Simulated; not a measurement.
# ZrTaN: from a guess to a relaxed structure, part 3 of 3

Where does this trial cell of ZrTaN go when cell and atoms are let free?

DFT PBE, scalar-relativistic, plane waves, PAW. The steps go on from the part before.

**5. Spin check on a coarse mesh**

The input, input.yaml:

```yaml
crystal:
  lattice:
    - [3.4094412178, 0.0, 0.0]
    - [-1.7047206089, 2.9526627073, 0.0]
    - [0.0, 0.0, 5.347301716]
  atoms:
    - { symbol: Zr, position: [0.6666666667, 0.3333333333, 0.0] }
    - { symbol: Ta, position: [0.3333333333, 0.6666666667, 0.5], spin: 1.0 }
    - { symbol: "N", position: [0.0, 0.0, 0.5] }
basis:
  ecutwfc: 420
kpoints:
  mp_grid: { grid: [6, 6, 4] }
hamiltonian:
  xc: pbe
scf:
  occupations: { method: gaussian, width: 0.1 }
  lower_state_search: "off"
output:
  forces: true
  stress: true
  eigenvalues: true
  populations: true
magnetization:
  spin_polarized: true
```

Command:

```
> dft run input.yaml --threads 1 --pin off --max-ram 2560MiB --backend cpu --events-out ev --progress --plain --runs-dir out
```

The program printed (excerpt; [...] marks lines left out):

```text
[...]
SCF converged after 19 iterations
Magnetization: 0.0000 μB (15.0000 up, 15.0000 down)
Absolute magnetization: 0.0000 μB (∫|ρ↑−ρ↓|, with the PAW one-centre terms)
Spin contamination: 0.0000 ħ² per cell (⟨S²⟩ above its minimum at these occupations)
Per-site moments (μB) at R_I (Å): [(2.63265499950269e-6, 1.3695479615827575), (6.097327380896651e-7, 0.811982244510876), (1.2610022771442367e-7, 0.811982244510876)]
[...]
  k-point 0 ↑: bands = ["-54.3352", "-35.3875", "-20.9215", "-20.9215", "-20.8412", "-13.4553", "-13.1585", "-13.1585", "-2.4406", "7.3875", "7.3875", "9.1124", "9.4516", "12.9688", "14.7773", "14.7773", "14.9101", "14.9101", "16.7585", "16.9787"]
[...]
--- Löwdin populations: 3 sites ---
  site symbol       q [e]    m [muB]
     0     Zr     11.7904     0.0000
     1     Ta     12.4147     0.0000
     2      N      5.6208     0.0000
  spilling = 0.005802 (of n_electrons = 30.000000)
```

Run time: 11 s. Hardware: 1 thread of Arm Neoverse V1, shared host; peak memory 0.35 GiB.

Site by site:

```
atom  Löwdin electrons
 Zr1             11.79
 Ta2             12.41
  N3              5.62
```

The Löwdin counts miss 0.17 of the 30 electrons, which the atomic orbitals do not span, so they are no charges.

The same cell is solved with trial moments on Ta. The largest site moment that stays is 0.00 μB and the cell's total 0.00 μB. The workflow keeps spin only above 0.25 μB on a site, so the next run goes without spin.

**6. Final relaxation**

The end of the coarse run is made exact in the group found at a tolerance of 0.06 Å and reduced to its primitive cell.

The input, input.yaml:

```yaml
crystal:
  lattice:
    - [3.4094412178, 0.0, 0.0]
    - [-1.7047206089, 2.9526627073, 0.0]
    - [0.0, 0.0, 5.347301716]
  atoms:
    - { symbol: Zr, position: [0.6666666667, 0.3333333333, 0.0] }
    - { symbol: Ta, position: [0.3333333333, 0.6666666667, 0.5] }
    - { symbol: "N", position: [0.0, 0.0, 0.5] }
basis:
  ecutwfc: 420
kpoints:
  mp_grid: { grid: [18, 18, 10] }
hamiltonian:
  xc: pbe
scf:
  occupations: { method: gaussian, width: 0.1 }
output:
  forces: true
  stress: true
  eigenvalues: true
  write_density: true
  write_potential: true
  elf: true
  volumetric_format: npy
relax:
  adjacent_minimum: "off"
  f_tol: 0.01
  max_steps: 80
  cell: { stress_tol: 0.05 }
```

Command:

```
> dft run input.yaml --threads 1 --pin off --max-ram 2560MiB --backend cpu --events-out ev --progress --plain --runs-dir out
```

The program printed (excerpt; [...] marks lines left out):

```text
Warning: RAYON_NUM_THREADS=1 ignored (pool sized by the plan → 1); use --threads N
[...]
[... 5 set-up lines as earlier in the session ...]
[...]
Crystal: 3 atoms, lattice volume = 53.831 Å³
[...]
  cell:  # Å, volume = 53.7550 Å³
    - [3.406869857186337, 1.8549911326867505e-33, 2.318738915858438e-34]
    - [-1.7034349285931685, 2.95043584371083, -3.582502765358374e-20]
    - [3.636665304286437e-34, -6.487948365159978e-20, 5.3478282936500205]
  atoms:
    - { symbol: Zr, position: [0.6666666666666667, 0.33333333333333337, -1.2037062152420224e-34] }
    - { symbol: Ta, position: [0.33333333333333337, 0.6666666666666667, 0.5000000000000001] }
    - { symbol: N, position: [1.0269118648783504e-33, 1.7544018087152477e-33, 0.5000000000000001] }
```

It took 1.8 min on 1 thread of Arm Neoverse V1, shared host; peak memory 0.54 GiB.

The steps of the relaxation:

| step | energy from step 1 (eV/cell) | largest force component (eV/Å) | pressure (GPa) | volume (Å³) |
| --- | --- | --- | --- | --- |
| 1 | 0.0000 | 0.0000 | -0.29 | 53.83 |
| 2 | -0.0002 | 0.0000 | 0.08 | 53.71 |
| 3 | -0.0002 | 0.0000 | 0.00 | 53.76 |
| 4 | -0.0001 | 0.0000 | 0.00 | 53.76 |

Step 1 is the start. Step 4 repeats the geometry before it on a plane-wave basis chosen anew for that cell, so its energy need not be comparable with the rows above.

|  | before | after | change |
| --- | --- | --- | --- |
| a (Å) | 3.409 | 3.407 | -0.1 % |
| b (Å) | 3.409 | 3.407 | -0.1 % |
| c (Å) | 5.347 | 5.348 | 0.0 % |
| volume (Å³/atom) | 17.94 | 17.92 | -0.1 % |
| shortest distance (Å) | 1.968 | 1.967 | -0.1 % |
| space group (0.01 Å) | P-6m2 | P-6m2 | same |

The run keeps the 12 symmetry operations of the start, so it could not have lowered the symmetry.

Density in a lattice plane of the grid's cell (edges 3.41 and 3.41 Å, at 0.500 of the third edge), which holds Ta and N.

Ten even steps from '0' (0.10 e/Å³) to '9' (4.51 e/Å³):
```
876432111222221111235778
764321223455543211235677
543222356788754212234555
222224689999864211223333
111246899999864211112221
112468998899853111111111
013589987899742100000000
024699989997521000000000
024799999975210000000000
124688888642100000000000
023456654310000000000000
012333322100000000000000
011222111000000000000000
111221110000000000000000
122222110000000000000001
234332110000000000000012
555543210000000000000123
777653210000000000011245
887643110000000000112467
787642110001110001124678
```
Columns run along the first of these edges and rows up along the second, over one cell in 24 and 20 even steps from the bottom left corner. Atoms in the plane (fractional): Ta at (0.33, 0.67), N at (0.00, 0.00).

ELF in the same plane.

Values, 12 rows by 12 columns:
```
0.46 0.77 0.71 0.35 0.43 0.65 0.68 0.42 0.26 0.70 0.82 0.51
0.83 0.71 0.30 0.51 0.74 0.75 0.73 0.52 0.30 0.71 0.83 0.79
0.62 0.35 0.51 0.60 0.36 0.41 0.67 0.50 0.26 0.62 0.79 0.77
0.18 0.43 0.74 0.36 0.02 0.36 0.74 0.43 0.18 0.45 0.59 0.45
0.19 0.65 0.75 0.41 0.36 0.69 0.67 0.23 0.14 0.27 0.29 0.16
0.28 0.68 0.73 0.67 0.74 0.67 0.28 0.09 0.13 0.17 0.13 0.09
0.19 0.42 0.52 0.50 0.43 0.23 0.09 0.11 0.15 0.15 0.10 0.09
0.18 0.26 0.30 0.26 0.18 0.14 0.13 0.15 0.17 0.15 0.13 0.14
0.62 0.70 0.71 0.62 0.45 0.27 0.17 0.15 0.15 0.19 0.29 0.46
0.83 0.82 0.83 0.79 0.59 0.29 0.13 0.10 0.13 0.29 0.59 0.79
0.46 0.51 0.79 0.77 0.45 0.16 0.09 0.09 0.14 0.46 0.79 0.74
0.04 0.46 0.83 0.62 0.18 0.19 0.28 0.19 0.18 0.62 0.83 0.46
```
Columns run along the first of these edges and rows up along the second, over one cell in 12 and 12 even steps from the bottom left corner. Atoms in the plane (fractional): Ta at (0.33, 0.67), N at (0.00, 0.00).

Both are smooth fields of the valence electrons: close to the nuclei they are not physical.

Outside the cores ELF peaks at 0.84 on the N–Ta line, 0.7 Å from N; 0.83 in the shell around N, 0.6 Å from N; 0.82 beside N, off the lines to its neighbours, 0.7 Å from N.

**7. Results**

What follows sums up all 3 parts. Changes of volume or cell count from the first structure of part 1.

| quantity | value |
| --- | --- |
| symmetry at the end (tolerance 0.05 Å) | space group P-6m2 (No. 187) |
| conventional cell | a = 3.407 Å, b = 3.407 Å, c = 5.348 Å, α = 90.00°, β = 90.00°, γ = 120.00° |
| volume | 17.92 Å³/atom |
| energy over the elements (uncorrected; H, N, O, F and Cl as molecules) | -0.09 eV/atom |
| gap on the mesh | none (metal) |

**Reading.** The space group P-6m2 (No. 187) is kept, and the volume per atom grows by 23.2 % from the first guess. A negative formation energy is needed for stability but isn't enough; other structures and compounds were not set against it here. No finished test with a distortion of lower symmetry is shown, so the end may be a saddle point. Spin-orbit coupling is left out for Ta. Other magnetic orders were not searched.
